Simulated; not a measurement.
**CSe: the potential curve near its minimum**

Aim: the potential curve near its minimum, for CSe, with the cost of each level.

Computed with an electronic-structure code (the levels named in each step, unless a step's input says otherwise).

**Measured values to compare with.**

From Liu, Meijer, Perez-Rios, Phys. Chem. Chem. Phys. 22 (2020) 24191, for the gas of CSe: dipole moment 1.99 D.

The results are compared with them further down.

## Step 1: Starting point

Bond lengths: C1–Se2 1.654 Å.

As a file:

```xyz
2

C     0.0000    0.0000    0.0000
Se    0.0000    0.0000    1.6541
```

## Step 2: A rough first relaxation, PBE-D4/def2-SVP

File input.yaml:

```yaml
crystal:
  periodic: [false, false, false]
  atoms:
    - { symbol: C, position_ang: [0.0, 0.0, 0.0] }
    - { symbol: Se, position_ang: [0.0, 0.0, 1.65409] }
basis:
  gaussian: { orbitals: def2-SVP }
hamiltonian:
  xc: pbe
  dispersion: d4
relax:
  f_tol: 0.03
  max_steps: 200
```

On the command line:

```sh
dft run input.yaml --threads 2 --pin off --max-ram 5120MiB --backend cpu --events-out ev --progress --plain --runs-dir out
```

The program printed, shortened:

```text
Warning: RAYON_NUM_THREADS=2 ignored (pool sized by the plan → 2); use --threads N
[...]
Functional definition: PBE
[...]
504 factors; their error is unknown
[...]
mean field -66363.84966611 eV, -2438.8264921967 hartree, gradient 3.8e-5 eV, S^2 0.000000; 0 other end points of the search recorded, 0 dependent functions left out
[...]
reference -66363.84968301 eV, -2438.8264928177 hartree; 20, 20 occupied and 26, 26 virtual orbitals, 504 factors
relax step   1: F+E_penalty+E_count = -66363.87760641 eV  Δ(F+E_penalty+E_count) = +0.000e0 eV  max|allowed force component| = 1.776e0 eV/Å  Δτ_max = 0.0000 Å  (26 SCF iters, accepted)
[...]
relax step   3: F+E_penalty+E_count = -66363.91130028 eV  Δ(F+E_penalty+E_count) = -4.502e-3 eV  max|allowed force component| = 3.415e-2 eV/Å  Δτ_max = 0.0069 Å  (26 SCF iters, accepted)
[...]
relax step   4: F+E_penalty+E_count = -66363.91131450 eV  Δ(F+E_penalty+E_count) = -1.422e-5 eV  max|allowed force component| = 1.784e-3 eV/Å  Δτ_max = 0.0004 Å  (18 SCF iters, accepted)
504 factors; their error is unknown
mean field -66363.88340103 eV, -2438.8277319322 hartree, gradient 1.5e-5 eV, S^2 0.000000; 1 other end points of the search recorded, 0 dependent functions left out
[...]
reference -66363.88341789 eV, -2438.8277325518 hartree; 20, 20 occupied and 26, 26 virtual orbitals, 504 factors
Total energy: -66363.91133136 eV, -2438.8287583529 hartree
Atom 0 at     0.000000    -0.000000    -0.019663 Å, force    -0.000000     0.000000     0.001784 eV/Å
Atom 1 at    -0.000000     0.000000     1.673753 Å, force     0.000000    -0.000000    -0.001784 eV/Å
Dipole moment:    -0.000000    -0.000000     0.440070 e Å
```

Run time: 1.5 s. Hardware: 2 threads of Arm Neoverse V2, shared host; peak memory 0.084 GiB.

Step by step:

```csv
step,E - E(step 1) (eV),largest force component (eV/Å)
1,0.0000,1.7757
2,-0.0292,0.6226
3,-0.0337,0.0342
4,-0.0337,0.0018
```

Step 1 is the start.

Before: Bond lengths: C1–Se2 1.654 Å.

After: Bond lengths: C1–Se2 1.693 Å.

## Step 3: Relaxation, PBE0-D4/def2-TZVPP

File input.yaml:

```yaml
crystal:
  periodic: [false, false, false]
  atoms:
    - { symbol: C, position_ang: [0.0, 0.0, -0.01966254] }
    - { symbol: Se, position_ang: [0.0, 0.0, 1.67375254] }
basis:
  gaussian: { orbitals: def2-TZVPP }
hamiltonian:
  xc: pbe0
  dispersion: d4
relax:
  f_tol: 0.002
  max_steps: 150
```

On the command line:

```sh
dft run input.yaml --threads 2 --pin off --max-ram 5120MiB --backend cpu --events-out ev --progress --plain --runs-dir out
```

The program printed, shortened:

```text
Warning: RAYON_NUM_THREADS=2 ignored (pool sized by the plan → 2); use --threads N
[...]
Functional definition: PBE0
[...]
592 factors; their error is unknown
[...]
mean field -66374.91350040 eV, -2439.2330806075 hartree, gradient 1.9e-5 eV, S^2 0.000000; 0 other end points of the search recorded, 0 dependent functions left out
[...]
reference -66374.91351924 eV, -2439.2330812999 hartree; 20, 20 occupied and 59, 59 virtual orbitals, 592 factors
[...]
reference -66374.92414923 eV, -2439.2334719448 hartree; 20, 20 occupied and 59, 59 virtual orbitals, 592 factors
Total energy: -66374.94719117 eV, -2439.2343187204 hartree
Atom 0 at    -0.000000    -0.000000    -0.008604 Å, force     0.000000     0.000000     0.000000 eV/Å
Atom 1 at     0.000000     0.000000     1.662694 Å, force    -0.000000    -0.000000    -0.000000 eV/Å
Dipole moment:     0.000000    -0.000000     0.437309 e Å
```

It took 3.8 s on 2 threads of Arm Neoverse V2, shared host; peak memory 0.12 GiB.

The steps of the relaxation:

```
step  energy from step 1 (eV)  largest force component (eV/Å)
   1                   0.0000                          0.9442
   2                  -0.0095                          0.3194
   3                  -0.0106                          0.0103
   4                  -0.0106                          0.0055
   5                  -0.0106                          0.0000
```

Step 1 is the start.

Before: Bond lengths: C1–Se2 1.693 Å.

After: Bond lengths: C1–Se2 1.671 Å.

## Step 4: Bond length 1.4707 Å, PBE0-D4/def2-QZVPP

File input.yaml:

```yaml
crystal:
  periodic: [false, false, false]
  atoms:
    - { symbol: C, position_ang: [0.0, 0.0, 0.0] }
    - { symbol: Se, position_ang: [0.0, 0.0, 1.4707] }
basis:
  gaussian: { orbitals: def2-QZVPP.json }
hamiltonian:
  xc: pbe0
  dispersion: d4
```

On the command line:

```sh
dft run input.yaml --threads 2 --pin off --max-ram 5120MiB --backend cpu --events-out ev --progress --plain --runs-dir out
```

The program printed, shortened:

```text
Warning: RAYON_NUM_THREADS=2 ignored (pool sized by the plan → 2); use --threads N
[...]
Functional definition: PBE0
[...]
725 factors; their error is unknown
[...]
mean field -66375.05607164 eV, -2439.2383200040 hartree, gradient 8.1e-5 eV, S^2 0.000000; 0 other end points of the search recorded, 0 dependent functions left out
reference -66375.05609288 eV, -2439.2383207845 hartree; 20, 20 occupied and 126, 126 virtual orbitals, 725 factors
Total energy: -66375.07921940 eV, -2439.2391706683 hartree
```

It took 1 s on 2 threads of Arm Neoverse V2, shared host; peak memory 0.21 GiB.

## Step 5: Bond length 1.5376 Å, PBE0-D4/def2-QZVPP

input.yaml: that of step 4 with these lines changed.

```diff
@@ -4,3 +4,3 @@
     - { symbol: C, position_ang: [0.0, 0.0, 0.0] }
-    - { symbol: Se, position_ang: [0.0, 0.0, 1.4707] }
+    - { symbol: Se, position_ang: [0.0, 0.0, 1.5376] }
 basis:
```

On the command line:

```sh
dft run input.yaml --threads 2 --pin off --max-ram 5120MiB --backend cpu --events-out ev --progress --plain --runs-dir out
```

The program printed, shortened:

```text
Warning: RAYON_NUM_THREADS=2 ignored (pool sized by the plan → 2); use --threads N
[...]
Functional definition: PBE0
[...]
725 factors; their error is unknown
[...]
mean field -66375.83662081 eV, -2439.2670046568 hartree, gradient 8.4e-5 eV, S^2 0.000000; 0 other end points of the search recorded, 0 dependent functions left out
reference -66375.83664205 eV, -2439.2670054372 hartree; 20, 20 occupied and 126, 126 virtual orbitals, 725 factors
Total energy: -66375.85974216 eV, -2439.2678543506 hartree
```

It took 0.98 s on 2 threads of Arm Neoverse V2, shared host; peak memory 0.21 GiB.

## Step 6: Bond length 1.5961 Å, PBE0-D4/def2-QZVPP

input.yaml: that of step 5 with these lines changed.

```diff
@@ -4,3 +4,3 @@
     - { symbol: C, position_ang: [0.0, 0.0, 0.0] }
-    - { symbol: Se, position_ang: [0.0, 0.0, 1.5376] }
+    - { symbol: Se, position_ang: [0.0, 0.0, 1.5961] }
 basis:
```

On the command line:

```sh
dft run input.yaml --threads 2 --pin off --max-ram 5120MiB --backend cpu --events-out ev --progress --plain --runs-dir out
```

The program printed, shortened:

```text
Warning: RAYON_NUM_THREADS=2 ignored (pool sized by the plan → 2); use --threads N
[...]
Functional definition: PBE0
[...]
725 factors; their error is unknown
[...]
mean field -66376.19660079 eV, -2439.2802336770 hartree, gradient 7.1e-5 eV, S^2 0.000000; 0 other end points of the search recorded, 0 dependent functions left out
reference -66376.19662204 eV, -2439.2802344580 hartree; 20, 20 occupied and 126, 126 virtual orbitals, 725 factors
Total energy: -66376.21969778 eV, -2439.2810824757 hartree
```

Wall time 0.99 s (2 threads of Arm Neoverse V2, shared host); peak memory 0.21 GiB.

## Step 7: Bond length 1.6379 Å, PBE0-D4/def2-QZVPP

input.yaml: that of step 6 with these lines changed.

```diff
@@ -4,3 +4,3 @@
     - { symbol: C, position_ang: [0.0, 0.0, 0.0] }
-    - { symbol: Se, position_ang: [0.0, 0.0, 1.5961] }
+    - { symbol: Se, position_ang: [0.0, 0.0, 1.6379] }
 basis:
```

On the command line:

```sh
dft run input.yaml --threads 2 --pin off --max-ram 5120MiB --backend cpu --events-out ev --progress --plain --runs-dir out
```

The program printed, shortened:

```text
Warning: RAYON_NUM_THREADS=2 ignored (pool sized by the plan → 2); use --threads N
[...]
Functional definition: PBE0
[...]
725 factors; their error is unknown
[...]
mean field -66376.31301037 eV, -2439.2845116504 hartree, gradient 7.7e-5 eV, S^2 0.000000; 0 other end points of the search recorded, 0 dependent functions left out
reference -66376.31303165 eV, -2439.2845124324 hartree; 20, 20 occupied and 126, 126 virtual orbitals, 725 factors
Total energy: -66376.33608901 eV, -2439.2853597745 hartree
```

Wall time 0.97 s (2 threads of Arm Neoverse V2, shared host); peak memory 0.21 GiB.

## Step 8: Bond length 1.6713 Å, PBE0-D4/def2-QZVPP

input.yaml: that of step 7 with these lines changed.

```diff
@@ -4,3 +4,3 @@
     - { symbol: C, position_ang: [0.0, 0.0, 0.0] }
-    - { symbol: Se, position_ang: [0.0, 0.0, 1.6379] }
+    - { symbol: Se, position_ang: [0.0, 0.0, 1.6713] }
 basis:
```

On the command line:

```sh
dft run input.yaml --threads 2 --pin off --max-ram 5120MiB --backend cpu --events-out ev --progress --plain --runs-dir out
```

The program printed, shortened:

```text
Warning: RAYON_NUM_THREADS=2 ignored (pool sized by the plan → 2); use --threads N
[...]
Functional definition: PBE0
[...]
725 factors; their error is unknown
[...]
mean field -66376.33836396 eV, -2439.2854433775 hartree, gradient 7.1e-5 eV, S^2 0.000000; 0 other end points of the search recorded, 0 dependent functions left out
reference -66376.33838527 eV, -2439.2854441607 hartree; 20, 20 occupied and 126, 126 virtual orbitals, 725 factors
Total energy: -66376.36142721 eV, -2439.2862909363 hartree
```

It took 0.97 s on 2 threads of Arm Neoverse V2, shared host; peak memory 0.21 GiB.

## Step 9: Bond length 1.7131 Å, PBE0-D4/def2-QZVPP

input.yaml: that of step 8 with these lines changed.

```diff
@@ -4,3 +4,3 @@
     - { symbol: C, position_ang: [0.0, 0.0, 0.0] }
-    - { symbol: Se, position_ang: [0.0, 0.0, 1.6713] }
+    - { symbol: Se, position_ang: [0.0, 0.0, 1.7131] }
 basis:
```

On the command line:

```sh
dft run input.yaml --threads 2 --pin off --max-ram 5120MiB --backend cpu --events-out ev --progress --plain --runs-dir out
```

The program printed, shortened:

```text
Warning: RAYON_NUM_THREADS=2 ignored (pool sized by the plan → 2); use --threads N
[...]
Functional definition: PBE0
[...]
725 factors; their error is unknown
[...]
mean field -66376.30046436 eV, -2439.2840505929 hartree, gradient 6.1e-5 eV, S^2 0.000000; 0 other end points of the search recorded, 0 dependent functions left out
reference -66376.30048572 eV, -2439.2840513779 hartree; 20, 20 occupied and 126, 126 virtual orbitals, 725 factors
Total energy: -66376.32350726 eV, -2439.2848974037 hartree
```

Run time: 0.99 s. Hardware: 2 threads of Arm Neoverse V2, shared host; peak memory 0.21 GiB.

## Step 10: Bond length 1.7632 Å, PBE0-D4/def2-QZVPP

input.yaml: that of step 9 with these lines changed.

```diff
@@ -4,3 +4,3 @@
     - { symbol: C, position_ang: [0.0, 0.0, 0.0] }
-    - { symbol: Se, position_ang: [0.0, 0.0, 1.7131] }
+    - { symbol: Se, position_ang: [0.0, 0.0, 1.7632] }
 basis:
```

On the command line:

```sh
dft run input.yaml --threads 2 --pin off --max-ram 5120MiB --backend cpu --events-out ev --progress --plain --runs-dir out
```

The program printed, shortened:

```text
Warning: RAYON_NUM_THREADS=2 ignored (pool sized by the plan → 2); use --threads N
[...]
Functional definition: PBE0
[...]
725 factors; their error is unknown
[...]
mean field -66376.17276313 eV, -2439.2793576593 hartree, gradient 6.0e-5 eV, S^2 0.000000; 0 other end points of the search recorded, 0 dependent functions left out
reference -66376.17278456 eV, -2439.2793584469 hartree; 20, 20 occupied and 126, 126 virtual orbitals, 725 factors
Total energy: -66376.19577960 eV, -2439.2802034989 hartree
```

Run time: 1 s. Hardware: 2 threads of Arm Neoverse V2, shared host; peak memory 0.21 GiB.

## Step 11: Bond length 1.8217 Å, PBE0-D4/def2-QZVPP

input.yaml: that of step 10 with these lines changed.

```diff
@@ -4,3 +4,3 @@
     - { symbol: C, position_ang: [0.0, 0.0, 0.0] }
-    - { symbol: Se, position_ang: [0.0, 0.0, 1.7632] }
+    - { symbol: Se, position_ang: [0.0, 0.0, 1.8217] }
 basis:
```

On the command line:

```sh
dft run input.yaml --threads 2 --pin off --max-ram 5120MiB --backend cpu --events-out ev --progress --plain --runs-dir out
```

The program printed, shortened:

```text
Warning: RAYON_NUM_THREADS=2 ignored (pool sized by the plan → 2); use --threads N
[...]
Functional definition: PBE0
[...]
725 factors; their error is unknown
[...]
mean field -66375.93668426 eV, -2439.2706819206 hartree, gradient 2.8e-5 eV, S^2 0.000000; 0 other end points of the search recorded, 0 dependent functions left out
reference -66375.93670578 eV, -2439.2706827117 hartree; 20, 20 occupied and 126, 126 virtual orbitals, 725 factors
Total energy: -66375.95966610 eV, -2439.2715264877 hartree
```

Run time: 1 s. Hardware: 2 threads of Arm Neoverse V2, shared host; peak memory 0.21 GiB.

## Step 12: Bond length 1.9053 Å, PBE0-D4/def2-QZVPP

input.yaml: that of step 11 with these lines changed.

```diff
@@ -4,3 +4,3 @@
     - { symbol: C, position_ang: [0.0, 0.0, 0.0] }
-    - { symbol: Se, position_ang: [0.0, 0.0, 1.8217] }
+    - { symbol: Se, position_ang: [0.0, 0.0, 1.9053] }
 basis:
```

On the command line:

```sh
dft run input.yaml --threads 2 --pin off --max-ram 5120MiB --backend cpu --events-out ev --progress --plain --runs-dir out
```

The program printed, shortened:

```text
Warning: RAYON_NUM_THREADS=2 ignored (pool sized by the plan → 2); use --threads N
[...]
Functional definition: PBE0
[...]
725 factors; their error is unknown
[...]
mean field -66375.48610604 eV, -2439.2541234764 hartree, gradient 2.8e-5 eV, S^2 0.000000; 0 other end points of the search recorded, 0 dependent functions left out
reference -66375.48612771 eV, -2439.2541242730 hartree; 20, 20 occupied and 126, 126 virtual orbitals, 725 factors
Total energy: -66375.50902789 eV, -2439.2549658390 hartree
```

Wall time 0.99 s (2 threads of Arm Neoverse V2, shared host); peak memory 0.21 GiB.

## Step 13: Bond length 1.4707 Å, PBE-D4/def2-QZVPP

File input.yaml:

```yaml
crystal:
  periodic: [false, false, false]
  atoms:
    - { symbol: C, position_ang: [0.0, 0.0, 0.0] }
    - { symbol: Se, position_ang: [0.0, 0.0, 1.4707] }
basis:
  gaussian: { orbitals: def2-QZVPP.json }
hamiltonian:
  xc: pbe
  dispersion: d4
```

On the command line:

```sh
dft run input.yaml --threads 2 --pin off --max-ram 5120MiB --backend cpu --events-out ev --progress --plain --runs-dir out
```

The program printed, shortened:

```text
Warning: RAYON_NUM_THREADS=2 ignored (pool sized by the plan → 2); use --threads N
[...]
Functional definition: PBE
[...]
663 factors; their error is unknown
[...]
mean field -66373.11892476 eV, -2439.1671311691 hartree, gradient 2.1e-5 eV, S^2 0.000000; 0 other end points of the search recorded, 0 dependent functions left out
reference -66373.11895238 eV, -2439.1671321841 hartree; 20, 20 occupied and 126, 126 virtual orbitals, 663 factors
Total energy: -66373.14699943 eV, -2439.1681628942 hartree
```

Run time: 0.78 s. Hardware: 2 threads of Arm Neoverse V2, shared host; peak memory 0.13 GiB.

## Step 14: Bond length 1.5376 Å, PBE-D4/def2-QZVPP

input.yaml: that of step 13 with these lines changed.

```diff
@@ -4,3 +4,3 @@
     - { symbol: C, position_ang: [0.0, 0.0, 0.0] }
-    - { symbol: Se, position_ang: [0.0, 0.0, 1.4707] }
+    - { symbol: Se, position_ang: [0.0, 0.0, 1.5376] }
 basis:
```

On the command line:

```sh
dft run input.yaml --threads 2 --pin off --max-ram 5120MiB --backend cpu --events-out ev --progress --plain --runs-dir out
```

The program printed, shortened:

```text
Warning: RAYON_NUM_THREADS=2 ignored (pool sized by the plan → 2); use --threads N
[...]
Functional definition: PBE
[...]
663 factors; their error is unknown
[...]
mean field -66373.94672885 eV, -2439.1975524082 hartree, gradient 6.4e-5 eV, S^2 0.000000; 0 other end points of the search recorded, 0 dependent functions left out
reference -66373.94675646 eV, -2439.1975534229 hartree; 20, 20 occupied and 126, 126 virtual orbitals, 663 factors
Total energy: -66373.97476736 eV, -2439.1985828044 hartree
```

It took 0.74 s on 2 threads of Arm Neoverse V2, shared host; peak memory 0.13 GiB.

## Step 15: Bond length 1.5961 Å, PBE-D4/def2-QZVPP

input.yaml: that of step 14 with these lines changed.

```diff
@@ -4,3 +4,3 @@
     - { symbol: C, position_ang: [0.0, 0.0, 0.0] }
-    - { symbol: Se, position_ang: [0.0, 0.0, 1.5376] }
+    - { symbol: Se, position_ang: [0.0, 0.0, 1.5961] }
 basis:
```

On the command line:

```sh
dft run input.yaml --threads 2 --pin off --max-ram 5120MiB --backend cpu --events-out ev --progress --plain --runs-dir out
```

The program printed, shortened:

```text
Warning: RAYON_NUM_THREADS=2 ignored (pool sized by the plan → 2); use --threads N
[...]
Functional definition: PBE
[...]
663 factors; their error is unknown
[...]
mean field -66374.35205473 eV, -2439.2124478596 hartree, gradient 4.7e-5 eV, S^2 0.000000; 0 other end points of the search recorded, 0 dependent functions left out
reference -66374.35208240 eV, -2439.2124488764 hartree; 20, 20 occupied and 126, 126 virtual orbitals, 663 factors
Total energy: -66374.38005928 eV, -2439.2134770079 hartree
```

It took 0.69 s on 2 threads of Arm Neoverse V2, shared host; peak memory 0.13 GiB.

## Step 16: Bond length 1.6379 Å, PBE-D4/def2-QZVPP

input.yaml: that of step 15 with these lines changed.

```diff
@@ -4,3 +4,3 @@
     - { symbol: C, position_ang: [0.0, 0.0, 0.0] }
-    - { symbol: Se, position_ang: [0.0, 0.0, 1.5961] }
+    - { symbol: Se, position_ang: [0.0, 0.0, 1.6379] }
 basis:
```

On the command line:

```sh
dft run input.yaml --threads 2 --pin off --max-ram 5120MiB --backend cpu --events-out ev --progress --plain --runs-dir out
```

The program printed, shortened:

```text
Warning: RAYON_NUM_THREADS=2 ignored (pool sized by the plan → 2); use --threads N
[...]
Functional definition: PBE
[...]
663 factors; their error is unknown
[...]
mean field -66374.50279946 eV, -2439.2179876263 hartree, gradient 2.8e-5 eV, S^2 0.000000; 0 other end points of the search recorded, 0 dependent functions left out
reference -66374.50282720 eV, -2439.2179886458 hartree; 20, 20 occupied and 126, 126 virtual orbitals, 663 factors
Total energy: -66374.53077805 eV, -2439.2190158203 hartree
```

Run time: 0.76 s. Hardware: 2 threads of Arm Neoverse V2, shared host; peak memory 0.13 GiB.

## Step 17: Bond length 1.6713 Å, PBE-D4/def2-QZVPP

input.yaml: that of step 16 with these lines changed.

```diff
@@ -4,3 +4,3 @@
     - { symbol: C, position_ang: [0.0, 0.0, 0.0] }
-    - { symbol: Se, position_ang: [0.0, 0.0, 1.6379] }
+    - { symbol: Se, position_ang: [0.0, 0.0, 1.6713] }
 basis:
```

On the command line:

```sh
dft run input.yaml --threads 2 --pin off --max-ram 5120MiB --backend cpu --events-out ev --progress --plain --runs-dir out
```

The program printed, shortened:

```text
Warning: RAYON_NUM_THREADS=2 ignored (pool sized by the plan → 2); use --threads N
[...]
Functional definition: PBE
[...]
663 factors; their error is unknown
[...]
mean field -66374.55658692 eV, -2439.2199642789 hartree, gradient 2.5e-5 eV, S^2 0.000000; 0 other end points of the search recorded, 0 dependent functions left out
reference -66374.55661473 eV, -2439.2199653011 hartree; 20, 20 occupied and 126, 126 virtual orbitals, 663 factors
Total energy: -66374.58454352 eV, -2439.2209916650 hartree
```

Run time: 0.68 s. Hardware: 2 threads of Arm Neoverse V2, shared host; peak memory 0.13 GiB.

## Step 18: Bond length 1.7131 Å, PBE-D4/def2-QZVPP

input.yaml: that of step 17 with these lines changed.

```diff
@@ -4,3 +4,3 @@
     - { symbol: C, position_ang: [0.0, 0.0, 0.0] }
-    - { symbol: Se, position_ang: [0.0, 0.0, 1.6713] }
+    - { symbol: Se, position_ang: [0.0, 0.0, 1.7131] }
 basis:
```

On the command line:

```sh
dft run input.yaml --threads 2 --pin off --max-ram 5120MiB --backend cpu --events-out ev --progress --plain --runs-dir out
```

The program printed, shortened:

```text
Warning: RAYON_NUM_THREADS=2 ignored (pool sized by the plan → 2); use --threads N
[...]
Functional definition: PBE
[...]
663 factors; their error is unknown
[...]
mean field -66374.55535511 eV, -2439.2199190107 hartree, gradient 2.8e-5 eV, S^2 0.000000; 0 other end points of the search recorded, 0 dependent functions left out
reference -66374.55538303 eV, -2439.2199200369 hartree; 20, 20 occupied and 126, 126 virtual orbitals, 663 factors
Total energy: -66374.58328234 eV, -2439.2209453176 hartree
```

Run time: 0.77 s. Hardware: 2 threads of Arm Neoverse V2, shared host; peak memory 0.13 GiB.

## Step 19: Bond length 1.7632 Å, PBE-D4/def2-QZVPP

input.yaml: that of step 18 with these lines changed.

```diff
@@ -4,3 +4,3 @@
     - { symbol: C, position_ang: [0.0, 0.0, 0.0] }
-    - { symbol: Se, position_ang: [0.0, 0.0, 1.7131] }
+    - { symbol: Se, position_ang: [0.0, 0.0, 1.7632] }
 basis:
```

On the command line:

```sh
dft run input.yaml --threads 2 --pin off --max-ram 5120MiB --backend cpu --events-out ev --progress --plain --runs-dir out
```

The program printed, shortened:

```text
Warning: RAYON_NUM_THREADS=2 ignored (pool sized by the plan → 2); use --threads N
[...]
Functional definition: PBE
[...]
663 factors; their error is unknown
[...]
mean field -66374.47295204 eV, -2439.2168907538 hartree, gradient 3.6e-5 eV, S^2 0.000000; 0 other end points of the search recorded, 0 dependent functions left out
reference -66374.47298011 eV, -2439.2168917855 hartree; 20, 20 occupied and 126, 126 virtual orbitals, 663 factors
Total energy: -66374.50084077 eV, -2439.2179156458 hartree
```

Run time: 0.72 s. Hardware: 2 threads of Arm Neoverse V2, shared host; peak memory 0.13 GiB.

(Continued in part 2 of 3.)
